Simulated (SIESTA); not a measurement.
CaPb:

```
Pb Ca
1.0
     3.56664    0.00000    0.00000
     0.00000    3.56664    0.00000
     0.00000    0.00000    4.62751
Pb Ca
1 1
Direct
  0.50000 0.50000 0.50000
  0.00000 0.00000 0.00000
```

The cell comes from a database or a generator and needn't be the stable form of this composition.

```yaml
Program: SIESTA 5.4.2
Task: single point
Functional: PBE
Potentials_or_basis: PseudoDojo 0.4 standard (PBE files)
Basis: DZP (energy shift 0.002 Ry; d shell added on Ca)
Grid_cutoff: 800 Ry
Energy_shift: 0.002 Ry
k_mesh: 8 × 8 × 6
Occupations: fermi-dirac, width 0.05 eV
Spin: no spin polarisation
```

On this cell: pressure 1.1 GPa; largest force under 0.003 eV/Å; band gap on the k mesh none (metal or under the smearing width).

The same run follows on a disturbed copy (atoms moved at random, drawn with an rms of 0.05 Å):

```
Pb Ca
1.0
     3.56664    0.00000    0.00000
     0.00000    3.56664    0.00000
     0.00000    0.00000    4.62751
Pb Ca
1 1
Direct
  0.50443 0.50229 0.50291
  0.01138 0.99508 0.00090
```

Problem. What changes?

Solution. The energy (extrapolated to zero smearing) moves by +0.6 meV/atom; pressure 1.1 GPa; largest force 0.069 eV/Å; band gap on the k mesh none (metal or under the smearing width).

Forces in eV/Å, atoms in the order of the input:
```
Pb   0.043 -0.044 -0.032
Ca  -0.043  0.044  0.032
```

Stress tensor (GPa, compression positive):
```
1.25 0.00 0.00
0.00 1.25 0.00
0.00 0.00 0.87
```

Caveats: semicore shells carry a single zeta, which can move pressures by several GPa and volumes by a few percent; the basis of atomic orbitals isn't converged, which shifts pressures, moduli and gaps.

Timing: of two timed runs behind this (PBE single point; inputs of 2 atoms), the shorter took 77 s of wall time and the longer 86 s, on one thread of Intel Xeon Platinum 8488C (Sapphire Rapids). Launch command of the longer: `siesta < CaPb.fdf > CaPb.out 2>&1`. The hosts were shared, so the times are rough.
